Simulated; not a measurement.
FeCu:

```
Cu Fe
1.0
     1.43827   -1.98793    0.00000
     1.43827    1.98793    0.00000
     0.00000    0.00000    4.13814
Cu Fe
1 1
Direct
  0.50000 0.50000 0.50000
  0.00000 0.00000 0.00000
```

The cell comes from a database or a generator and needn't be the stable form of this composition.

* Program: an electronic-structure code
* Task: single point
* Functional: PBE
* Potentials or basis: built-in PAW
* Cutoff: 420 eV (not typed: the program's choice for these potentials)
* k mesh: 11 × 11 × 7
* Occupations: fermi-dirac, width 0.05 eV
* Spin: collinear spin, ferromagnetic start
* Starting moments: [0.6, 3.0] μB

On this cell: pressure 1.0 GPa; largest force under 0.003 eV/Å; net moment 2.56 μB per cell; site moments Cu +0.09; Fe +2.51 μB; band gap on the k mesh none (metal or under the smearing width).

The same run follows on a disturbed copy (atoms moved at random, drawn with an rms of 0.05 Å):

```xyz
2
Lattice="1.4383 -1.9879 0.0000 1.4383 1.9879 0.0000 0.0000 0.0000 4.1381" Properties=species:S:1:pos:R:3 pbc="T T T"
Cu    1.4415    0.0033    2.1102
Fe    0.0485    0.0278   -0.0044
```

Q: What changes?

A: The energy (extrapolated to zero smearing) moves by +6.0 meV/atom; pressure 1.3 GPa; largest force 0.397 eV/Å; net moment 2.56 μB per cell; site moments Cu +0.09; Fe +2.51 μB; band gap on the k mesh none (metal or under the smearing width).

Forces in eV/Å, atoms in the order of the input:
```
Cu   0.158  0.007 -0.364
Fe  -0.158 -0.007  0.364
```

Stress tensor (GPa, compression positive):
```
 1.61 -0.02 -0.28
-0.02  0.07 -0.01
-0.28 -0.01  2.09
```

Of two timed runs behind this (PBE single point; inputs of 2 atoms), the shorter took 7.5 s of wall time and the longer 46 s, on 2 threads of Arm Neoverse V1. Launch command: `dft run input.yaml --threads 2 --pin off --max-ram 5120MiB --backend cpu --events-out ev --progress --plain --runs-dir out`. The hosts were shared with other jobs. The program was a development build.
